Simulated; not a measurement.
# Be5Sn2Cl2: a trial structure relaxed, part 2 of 3

The task: take a trial cell of Be5Sn2Cl2 to zero force and stress.

DFT PBE, scalar-relativistic, plane waves, PAW. The steps go on from the part before.

### Step 4. Another rough relaxation

The end of the coarse run is made exact in the group found at a tolerance of 0.06 Å and reduced to its primitive cell.

Contents of input.yaml:

```yaml
crystal:
  lattice:
    - [4.6408853163, 0.0, 0.0]
    - [0.0, 4.6408853163, 0.0]
    - [0.0, 0.0, 6.8143869571]
  atoms:
    - { symbol: Be, position: [0.0, 0.5, 0.8244382311] }
    - { symbol: Be, position: [0.0, 0.5, 0.1755617689] }
    - { symbol: Be, position: [0.5, 0.5, 0.5] }
    - { symbol: Be, position: [0.5, 0.0, 0.8244382311] }
    - { symbol: Be, position: [0.5, 0.0, 0.1755617689] }
    - { symbol: Sn, position: [0.0, 0.0, 0.0] }
    - { symbol: Sn, position: [0.0, 0.0, 0.5] }
    - { symbol: Cl, position: [0.5, 0.5, 0.7859019177] }
    - { symbol: Cl, position: [0.5, 0.5, 0.2140980823] }
basis:
  ecutwfc: 420
kpoints:
  mp_grid: { grid: [4, 4, 4] }
hamiltonian:
  xc: pbe
scf:
  occupations: { method: gaussian, width: 0.1 }
  lower_state_search: "off"
output:
  forces: true
  stress: true
  eigenvalues: true
relax:
  adjacent_minimum: "off"
  f_tol: 0.04
  max_steps: 70
  cell: { stress_tol: 0.4 }
```

On the command line:

```
dft run input.yaml --threads 1 --pin off --max-ram 2560MiB --backend cpu --events-out ev --progress --plain --runs-dir out
```

The log of the run:

```text
Warning: RAYON_NUM_THREADS=1 ignored (pool sized by the plan → 1); use --threads N
Engine: dft, x86_64-unknown-linux-gnu
Pseudopotentials: kind: paw
Pseudopotential: Be, paw, valence charge 2, recommended cutoff 420 eV (normal), Be.paw
Pseudopotential: Sn, paw, valence charge 14, recommended cutoff 420 eV (normal), Sn.paw
Pseudopotential: Cl, paw, valence charge 7, recommended cutoff 420 eV (normal), Cl.paw
Functional definition: PBE
  parameter kappa = 0.804
  parameter beta = 0.06672455060314922
  exchange = pbe_x(kappa = kappa, mu = beta*pi^2/3)
  correlation = pbe_c(beta = beta)
Crystal: 9 atoms, lattice volume = 146.767 Å³
Basis set: ecut = 420 eV, 2871 PW (Γ), exchange–correlation on 64×64×96 points (8 copies of the dense FFT grid, shifted against one another)
Bands: 35, of which v1, the nominal top of the filled ones, is band 26 counted from 1 (25 counted from 0)
Symmetry: 16 space group operations
Space group: P4/mmm (ITA 123), of the structure as read, at distance tolerance 5.3e-5 Å
k-points: 18 of 64
Non-local potential: Be, projectors of the file, l = 0: 2, l = 1: 2, l = 2: 1
Non-local potential: Sn, projectors of the file, l = 0: 2, l = 1: 2, l = 2: 2, l = 3: 2
Non-local potential: Cl, projectors of the file, l = 0: 2, l = 1: 2, l = 2: 2
PAW form: soft (Blöchl's): semilocal exchange-correlation on the pseudo side does not see the compensation charge
PAW one-centre angular grid: Be, 110 points (default); XC on 64 Gauss nodes
PAW one-centre angular grid: Sn, 590 points (default); XC on 64 Gauss nodes
PAW one-centre angular grid: Cl, 110 points (default); XC on 64 Gauss nodes
Initial density: superposition of atomic densities (neutral atoms: chi_scale 0, normalization atom), corrected by the library's trained network
Initial wavefunctions: pseudopotential atomic-orbital guess
Functional: x = pbe(κ = 0.804, μ = 0.2195149727645171), c = pbe(β = 0.06672455060314922)
SCF iter   1: F=—  HF=-14666.349691 eV  |F-HF|=—  |Δ(HF+E_count)|=         —  Δρ=5.97e-3  dr2=2.15e-1  ethr=1.77e-3  ⟨swp⟩=11.0  Hψ=3838  notcnv=0
preconditioner: auto → Kerker (q_TF=auto, 2.295 Å⁻¹)  [metal: Δε(μ)=0.048 eV  Ē_g=14.882 eV  σ=0.100 eV  W_gap=0.26  n_scr=36 (ndim 8)  ℏωp=22.1 eV  f_vac=0.000  D(μ)=2.47/eV (n_scr^D=14)]
SCF iter   2: F=—  HF=-14666.318925 eV  |F-HF|=—  |Δ(HF+E_count)|=   3.08e-2  Δρ=3.67e-3  dr2=9.35e-2  ethr=4.13e-4  ⟨swp⟩=1.0  Hψ=774  notcnv=0
SCF iter   3: F=—  HF=-14666.297648 eV  |F-HF|=—  |Δ(HF+E_count)|=   2.13e-2  Δρ=9.55e-4  dr2=3.96e-3  ethr=1.80e-4  ⟨swp⟩=2.0  Hψ=694  notcnv=0
SCF iter   4: F=—  HF=-14666.296790 eV  |F-HF|=—  |Δ(HF+E_count)|=   8.58e-4  Δρ=4.29e-4  dr2=7.78e-4  ethr=7.62e-6  ⟨swp⟩=2.7  Hψ=1061  notcnv=0  defer=4
SCF iter   5: F=—  HF=-14666.296645 eV  |F-HF|=—  |Δ(HF+E_count)|=   1.45e-4  Δρ=1.38e-4  dr2=5.42e-5  ethr=1.50e-6  ⟨swp⟩=2.0  Hψ=683  notcnv=0  defer=4
SCF iter   6: F=—  HF=-14666.296901 eV  |F-HF|=—  |Δ(HF+E_count)|=   2.56e-4  Δρ=3.52e-5  dr2=1.83e-6  ethr=1.04e-7  ⟨swp⟩=2.0  Hψ=999  notcnv=0  defer=40
SCF iter   7: F=—  HF=-14666.296901 eV  |F-HF|=—  |Δ(HF+E_count)|=   4.28e-8  Δρ=1.05e-5  dr2=1.57e-7  ethr=3.51e-9  ⟨swp⟩=2.0  Hψ=1055  notcnv=0  defer=40
SCF iter   8: F=-14666.296901 eV  HF=-14666.296901 eV  |F-HF|=5.97e-9  |Δ(HF+E_count)|=   3.33e-8  Δρ=2.73e-6  dr2=1.43e-8  ethr=1.92e-10  ⟨swp⟩=11.1  Hψ=2923  notcnv=0
SCF 1 converged in 8 iterations: F = -14666.296901 eV  dr2 = 1.43e-8
relax step   1: F+E_penalty+E_count = -14666.29690134 eV  Δ(F+E_penalty+E_count) = +0.000e0 eV  max|allowed force component| = 8.995e-2 eV/Å  Δτ_max = 0.0000 Å  P = +0.386 GPa  Ω = 146.767 Å³  (8 SCF iters, dr2 threshold 1.00e-7 eV, accepted)
Crystal: 9 atoms, lattice volume = 146.888 Å³
Basis set: ecut = 420 eV, 2887 PW (Γ), exchange–correlation on 64×64×96 points (8 copies of the dense FFT grid, shifted against one another)
Initial density: handed on by an earlier stage of this run
Initial wavefunctions: those handed on with the density
iter 1 solved again at ethr=5.82e-5 eV; its pass at ethr=3.10e-3 eV (dr2=3.03e-2 eV) is discarded
SCF iter   1: F=—  HF=-14666.346201 eV  |F-HF|=—  |Δ(HF+E_count)|=         —  Δρ=2.78e-3  dr2=3.13e-2  ethr=5.82e-5  ⟨swp⟩=1.1  Hψ=3318  notcnv=0
preconditioner: auto → Kerker (q_TF=auto, 2.295 Å⁻¹)  [metal: Δε(μ)=0.053 eV  Ē_g=14.790 eV  σ=0.100 eV  W_gap=0.28  n_scr=28 (ndim 8)  ℏωp=22.1 eV  f_vac=0.000  D(μ)=2.29/eV (n_scr^D=14)]
SCF iter   2: F=—  HF=-14666.341385 eV  |F-HF|=—  |Δ(HF+E_count)|=   4.82e-3  Δρ=1.64e-3  dr2=1.27e-2  ethr=5.82e-5  ⟨swp⟩=1.0  Hψ=630  notcnv=0
SCF iter   3: F=—  HF=-14666.338471 eV  |F-HF|=—  |Δ(HF+E_count)|=   2.91e-3  Δρ=3.47e-4  dr2=4.83e-4  ethr=2.44e-5  ⟨swp⟩=2.0  Hψ=863  notcnv=0
SCF iter   4: F=—  HF=-14666.338778 eV  |F-HF|=—  |Δ(HF+E_count)|=   3.07e-4  Δρ=9.21e-5  dr2=3.58e-5  ethr=9.28e-7  ⟨swp⟩=2.2  Hψ=799  notcnv=0
SCF iter   5: F=—  HF=-14666.338774 eV  |F-HF|=—  |Δ(HF+E_count)|=   4.33e-6  Δρ=3.20e-5  dr2=2.51e-6  ethr=6.88e-8  ⟨swp⟩=2.0  Hψ=841  notcnv=0
SCF iter   6: F=-14666.338774 eV  HF=-14666.338774 eV  |F-HF|=1.19e-7  |Δ(HF+E_count)|=   2.06e-7  Δρ=8.79e-6  dr2=1.93e-7  ethr=1.73e-9  ⟨swp⟩=8.0  Hψ=2785  notcnv=0
the search or the solves at the SCF's close seem to have found levels that the self-consistency loop had missed (the run counts 1). By its estimate they hold under 1e-12 electrons; where the run keeps them, the occupations were computed again with them
SCF 2 converged in 6 iterations: F = -14666.338774 eV  dr2 = 1.93e-7
relax step   2: F+E_penalty+E_count = -14666.33877376 eV  Δ(F+E_penalty+E_count) = -4.187e-2 eV  max|allowed force component| = 4.386e-1 eV/Å  Δτ_max = 0.0343 Å  P = +0.162 GPa  Ω = 146.888 Å³  energy of the carried Pulay correction = -1.678e-5 eV  (6 SCF iters, dr2 threshold 9.00e-7 eV, accepted)
Crystal: 9 atoms, lattice volume = 148.142 Å³
iter 1 solved again at ethr=7.31e-6 eV; its pass at ethr=3.10e-3 eV (dr2=3.80e-3 eV) is discarded
SCF iter   1: F=—  HF=-14666.351937 eV  |F-HF|=—  |Δ(HF+E_count)|=         —  Δρ=1.24e-3  dr2=3.67e-3  ethr=7.31e-6  ⟨swp⟩=2.6  Hψ=3226  notcnv=0
preconditioner: auto → Kerker (q_TF=auto, 2.291 Å⁻¹)  [metal: Δε(μ)=0.043 eV  Ē_g=14.755 eV  σ=0.100 eV  W_gap=0.24  n_scr=28 (ndim 8)  ℏωp=22.0 eV  f_vac=0.000  D(μ)=2.37/eV (n_scr^D=14)]
SCF iter   2: F=—  HF=-14666.351293 eV  |F-HF|=—  |Δ(HF+E_count)|=   6.45e-4  Δρ=7.50e-4  dr2=1.48e-3  ethr=7.07e-6  ⟨swp⟩=1.0  Hψ=630  notcnv=0
SCF iter   3: F=—  HF=-14666.350919 eV  |F-HF|=—  |Δ(HF+E_count)|=   3.74e-4  Δρ=1.47e-4  dr2=7.93e-5  ethr=2.85e-6  ⟨swp⟩=2.0  Hψ=856  notcnv=0
SCF iter   4: F=—  HF=-14666.351331 eV  |F-HF|=—  |Δ(HF+E_count)|=   4.12e-4  Δρ=4.53e-5  dr2=7.18e-6  ethr=1.52e-7  ⟨swp⟩=2.0  Hψ=863  notcnv=0
SCF iter   5: F=—  HF=-14666.351330 eV  |F-HF|=—  |Δ(HF+E_count)|=   6.99e-7  Δρ=1.40e-5  dr2=9.61e-7  ethr=1.73e-9  ⟨swp⟩=7.6  Hψ=2805  notcnv=0
SCF iter   6: F=-14666.351330 eV  HF=-14666.351330 eV  |F-HF|=4.94e-8  |Δ(HF+E_count)|=   2.40e-7  Δρ=4.73e-6  dr2=6.89e-8  ethr=1.73e-9  ⟨swp⟩=4.5  Hψ=1995  notcnv=0
SCF 3 converged in 6 iterations: F = -14666.351330 eV  dr2 = 6.89e-8
relax step   3: F+E_penalty+E_count = -14666.35132980 eV  Δ(F+E_penalty+E_count) = -1.256e-2 eV  max|allowed force component| = 1.345e-1 eV/Å  Δτ_max = 0.0219 Å  P = -0.306 GPa  Ω = 148.142 Å³  energy of the carried Pulay correction = -1.900e-4 eV  (6 SCF iters, dr2 threshold 9.00e-7 eV, accepted)
Crystal: 9 atoms, lattice volume = 147.552 Å³
iter 1 solved again at ethr=8.08e-7 eV; its pass at ethr=3.10e-3 eV (dr2=4.20e-4 eV) is discarded
SCF iter   1: F=—  HF=-14666.352881 eV  |F-HF|=—  |Δ(HF+E_count)|=         —  Δρ=4.79e-4  dr2=3.99e-4  ethr=8.08e-7  ⟨swp⟩=2.9  Hψ=3168  notcnv=0
preconditioner: auto → Kerker (q_TF=auto, 2.293 Å⁻¹)  [metal: Δε(μ)=0.049 eV  Ē_g=14.774 eV  σ=0.100 eV  W_gap=0.26  n_scr=28 (ndim 8)  ℏωp=22.0 eV  f_vac=0.000  D(μ)=2.38/eV (n_scr^D=14)]
SCF iter   2: F=—  HF=-14666.353211 eV  |F-HF|=—  |Δ(HF+E_count)|=   3.30e-4  Δρ=2.78e-4  dr2=1.48e-4  ethr=7.67e-7  ⟨swp⟩=1.6  Hψ=655  notcnv=0
SCF iter   3: F=—  HF=-14666.353174 eV  |F-HF|=—  |Δ(HF+E_count)|=   3.72e-5  Δρ=5.62e-5  dr2=1.39e-5  ethr=2.85e-7  ⟨swp⟩=2.2  Hψ=807  notcnv=0
SCF iter   4: F=-14666.353170 eV  HF=-14666.353171 eV  |F-HF|=5.79e-7  |Δ(HF+E_count)|=   3.12e-6  Δρ=1.72e-5  dr2=8.91e-7  ethr=1.73e-9  ⟨swp⟩=5.8  Hψ=2858  notcnv=0
SCF 4 converged in 4 iterations: F = -14666.353170 eV  dr2 = 8.91e-7
relax step   4: F+E_penalty+E_count = -14666.35317002 eV  Δ(F+E_penalty+E_count) = -1.840e-3 eV  max|allowed force component| = 8.627e-3 eV/Å  Δτ_max = 0.0055 Å  P = +0.010 GPa  Ω = 147.552 Å³  energy of the carried Pulay correction = -1.087e-4 eV  (4 SCF iters, dr2 threshold 9.00e-7 eV, accepted)
Basis set: ecut = 420 eV, 2887 PW (Γ), exchange–correlation on 64×64×90 points (8 copies of the dense FFT grid, shifted against one another)
Initial wavefunctions: pseudopotential atomic-orbital guess (no wavefunctions were taken with the density)
iter 1 solved again at ethr=1.21e-6 eV; its pass at ethr=3.10e-3 eV (dr2=6.30e-4 eV) is discarded
SCF iter   1: F=—  HF=-14666.353214 eV  |F-HF|=—  |Δ(HF+E_count)|=         —  Δρ=3.04e-5  dr2=1.21e-6  ethr=1.21e-6  ⟨swp⟩=2.8  Hψ=5013  notcnv=0
eigensolver tolerance schedule: the retry pair's looser diagonalisation over-reported the residual by 519.11 of it (diagonalisation noise at 0.25 of the residual, at the tolerance the schedule requests for it); recorded, not acted on — ethr = c·dr2/N_el stays at c = 1.0e-1
preconditioner: auto → Kerker (q_TF=auto, 2.293 Å⁻¹)  [metal: Δε(μ)=0.047 eV  Ē_g=14.773 eV  σ=0.100 eV  W_gap=0.25  n_scr=28 (ndim 8)  ℏωp=22.0 eV  f_vac=0.000  D(μ)=2.38/eV (n_scr^D=14)]
SCF iter   2: F=—  HF=-14666.353421 eV  |F-HF|=—  |Δ(HF+E_count)|=   2.07e-4  Δρ=1.63e-5  dr2=4.13e-7  ethr=2.33e-9  ⟨swp⟩=2.6  Hψ=1116  notcnv=0
SCF iter   3: F=—  HF=-14666.353421 eV  |F-HF|=—  |Δ(HF+E_count)|=   2.49e-7  Δρ=3.81e-6  dr2=7.37e-8  ethr=7.94e-10  ⟨swp⟩=2.3  Hψ=813  notcnv=0
SCF iter   4: F=—  HF=-14666.353421 eV  |F-HF|=—  |Δ(HF+E_count)|=   1.69e-8  Δρ=1.95e-6  dr2=6.95e-9  ethr=1.42e-10  ⟨swp⟩=2.1  Hψ=736  notcnv=0
SCF iter   5: F=-14666.353421 eV  HF=-14666.353421 eV  |F-HF|=8.73e-11  |Δ(HF+E_count)|=   3.66e-9  Δρ=3.37e-7  dr2=1.82e-10  ethr=1.11e-11  ⟨swp⟩=6.8  Hψ=2307  notcnv=0
SCF 5 converged in 5 iterations: F = -14666.353421 eV  dr2 = 1.82e-10
relax step   5: F+E_penalty+E_count = -14666.35342119 eV  Δ(F+E_penalty+E_count) = -2.512e-4 eV  max|allowed force component| = 8.584e-3 eV/Å  Δτ_max = 0.0000 Å  P = +0.010 GPa  Ω = 147.552 Å³  stress off target by 3.05e-2 GPa  SCF on the basis re-selected at this cell (its energy is not comparable with the rows above)  (5 SCF iters)
basis re-selected at this cell: Δ(F+E_penalty+E_count) = -2.512e-4 eV, ΔP = +0.000 GPa vs the last step (what re-selecting the basis moved, of the pressure what is left beyond the Pulay correction that the steps carried, after the strain that the cell walked since its last selection, with what the two solves' SCF thresholds leave and, on support functions, any second-order correction that the steps lacked; it is no measure of the basis error at this ecutwfc). The dense FFT grid was sized anew with the basis: this SCF ran on 32×32×45 points, the steps before it on 32×32×48, so part of this shift can come from that change (see relax.cell in the input reference). This SCF's stress stands 3.05e-2 GPa from its target on what of the cell is left free (relax.cell.stress_tol is 4.00e-1 GPa) and its largest allowed force component is 8.58e-3 eV/Å (relax.f_tol is 4.00e-2 eV/Å): within both
SCF converged after 5 iterations
Free energy (F): -14666.353421 eV
Harris-Foulkes:  -14666.353421 eV  (|F-HF|=8.73e-11)
Internal energy: -14666.341529 eV  (E = F + TS)
E sigma→0 (E₀):  -14666.347475 eV
Entropy (-TS):   -0.011892 eV (-1.321 meV/atom)
Fermi energy:    8.632427 eV
--- Per-component energies (eV) ---
  E_band       = -208.013290
  E_kinetic    = 785.127135
  E_local      = -2606.169872  (includes V_loc(G=0)·N_el)
  E_nonlocal   = 16.094092
  E_hartree    = 1421.978749
  E_xc         = -1070.537531
  E_vxc        = -531.030232  (∫ρ·V_xc dr)
  E_paw        = -9891.286383  (= ΣΔE_a)
  E_vpaw       = -715.992440  (= ΣTr[D̂ρ^β])
  E_aug_tail   = 0.000177  (compensation charges beyond the density's cutoff)
  E_ewald      = -3321.547897
  E_smearing   = -0.011892  (= −TS)
  E_closure    = -0.000000  (closes the sum)
  Σ components = -14666.353421   (vs F -14666.353421, Δ=0.00e0)
--- Forces (eV/Å), atoms counted from 1 ---
  atom   1  Be     0.00000000     0.00000000     0.00858390
  atom   2  Be     0.00000000     0.00000000    -0.00858390
  atom   3  Be    -0.00000000    -0.00000000     0.00000000
  atom   4  Be     0.00000000     0.00000000     0.00858390
  atom   5  Be     0.00000000     0.00000000    -0.00858390
  atom   6  Sn     0.00000000     0.00000000     0.00000000
  atom   7  Sn     0.00000000     0.00000000     0.00000000
  atom   8  Cl     0.00000000     0.00000000    -0.00708886
  atom   9  Cl     0.00000000     0.00000000     0.00708886
  max |Σ_I F_I| component: 2.69e-17 eV/Å
--- Stress (GPa, compression-positive) ---
        0.030476      -0.000000       0.000000
       -0.000000       0.030476       0.000000
        0.000000       0.000000      -0.029680
  P = ⅓ Tr σ = 0.0104 GPa (0.104 kbar)
--- Band table (eV; the first three rows and the last of 18) ---
  k-point 0: bands = ["-12.8635", "-12.8635", "-12.8631", "-12.8614", "-12.8187", "-12.4925", "-12.4812", "-12.4812", "-12.4109", "-12.4070", "-10.6916", "-10.1739", "-1.1898", "-0.5167", "0.2952", "0.2952", "1.2519", "1.2519", "1.7766", "2.7320", "3.9758", "5.7904", "6.5771", "6.5771", "8.0336", "8.0336", "8.6698", "8.8776", "9.3600", "10.7273", "10.9091", "10.9091", "11.3643", "11.9252", "12.7163"]
  k-point 1: bands = ["-12.8623", "-12.8623", "-12.8614", "-12.8539", "-12.8187", "-12.5021", "-12.4825", "-12.4825", "-12.4109", "-12.4070", "-10.6876", "-10.1798", "-1.1634", "-0.2900", "0.3800", "0.3800", "1.1263", "1.1263", "1.3466", "2.1272", "5.2597", "5.8447", "6.6576", "6.6576", "7.9553", "8.1213", "8.1213", "9.3551", "9.7643", "9.8015", "10.7047", "10.7047", "10.9877", "12.4175", "12.8970"]
  k-point 2: bands = ["-12.8613", "-12.8611", "-12.8611", "-12.8440", "-12.8187", "-12.5122", "-12.4839", "-12.4839", "-12.4109", "-12.4071", "-10.6834", "-10.1857", "-1.1390", "0.2769", "0.5042", "0.5047", "0.5047", "0.9622", "0.9622", "1.9383", "5.9075", "6.7492", "6.7492", "7.2080", "7.3705", "7.6302", "8.1587", "8.1587", "10.1685", "10.4108", "10.5889", "10.8021", "10.8021", "12.6281", "12.6281"]
  k-point 17: bands = ["-12.8608", "-12.8608", "-12.8492", "-12.8379", "-12.8295", "-12.5095", "-12.4855", "-12.4855", "-12.4163", "-12.3992", "-10.6362", "-10.1549", "-0.1774", "-0.1176", "-0.1176", "0.1156", "0.5552", "0.5552", "1.4234", "1.4458", "5.3155", "5.3155", "6.4982", "6.4982", "7.4251", "9.0011", "9.9395", "9.9395", "10.0187", "10.3706", "10.7200", "10.9877", "10.9877", "11.7674", "12.2691"]
--- Relaxed structure (4 steps of the walk, 4 accepted, 1 SCFs on fresh bases) ---
  F+E_penalty+E_count = -14666.35342119 eV   max|allowed force component| = 8.584e-3 eV/Å   (the final SCF, on the basis selected at the relaxed cell)
  cell:  # Å, volume = 147.5522 Å³
    - [4.706885620731847, -1.6944620006175007e-34, 0.0]
    - [-1.6944620006175007e-34, 4.706885620731847, 0.0]
    - [0.0, 0.0, 6.6600640111971146]
  atoms:
    - { symbol: Be, position: [1.2392120068033517e-35, 0.5000000000000001, 0.8175416995403908] }
    - { symbol: Be, position: [-4.985666911092553e-35, 0.5000000000000001, 0.18245830045960937] }
    - { symbol: Be, position: [0.5000000000000001, 0.5000000000000001, 0.5] }
    - { symbol: Be, position: [0.5000000000000001, -5.79259565970869e-35, 0.8175416995403908] }
    - { symbol: Be, position: [0.5000000000000001, 2.507242897485851e-35, 0.18245830045960937] }
    - { symbol: Sn, position: [7.308468951751859e-34, 4.582202536784485e-35, -1.1314124313735146e-19] }
    - { symbol: Sn, position: [-3.2738252086711795e-34, -1.3833064261990902e-35, 0.5] }
    - { symbol: Cl, position: [0.5000000000000001, 0.5000000000000001, 0.7869243328742597] }
    - { symbol: Cl, position: [0.5000000000000001, 0.5000000000000001, 0.21307566712574025] }
```

Run time: 22 s. Hardware: 1 thread of Intel Xeon Platinum 8488C (Sapphire Rapids), shared host; peak memory 0.49 GiB.

Relaxation path:

| step | energy from step 1 (eV/cell) | largest force component (eV/Å) | pressure (GPa) | volume (Å³) |
| --- | --- | --- | --- | --- |
| 1 | 0.0000 | 0.0900 | 0.39 | 146.77 |
| 2 | -0.0419 | 0.4386 | 0.16 | 146.89 |
| 3 | -0.0544 | 0.1345 | -0.31 | 148.14 |
| 4 | -0.0563 | 0.0086 | 0.01 | 147.55 |
| 5 | -0.0565 | 0.0086 | 0.01 | 147.55 |

Step 1 is the start. Step 5 repeats the geometry before it on a plane-wave basis chosen anew for that cell, so its energy need not be comparable with the rows above.

|  | before | after | change |
| --- | --- | --- | --- |
| a (Å) | 4.641 | 4.707 | +1.4 % |
| b (Å) | 4.641 | 4.707 | +1.4 % |
| c (Å) | 6.814 | 6.660 | -2.3 % |
| volume (Å³/atom) | 16.31 | 16.39 | +0.5 % |
| shortest distance (Å) | 1.948 | 1.911 | -1.9 % |
| space group (0.01 Å) | P4/mmm | P4/mmm | same |

Forces and stress were held to the start's 16 operations: a distortion of lower symmetry was not tested.

[end of part 2 of 3]
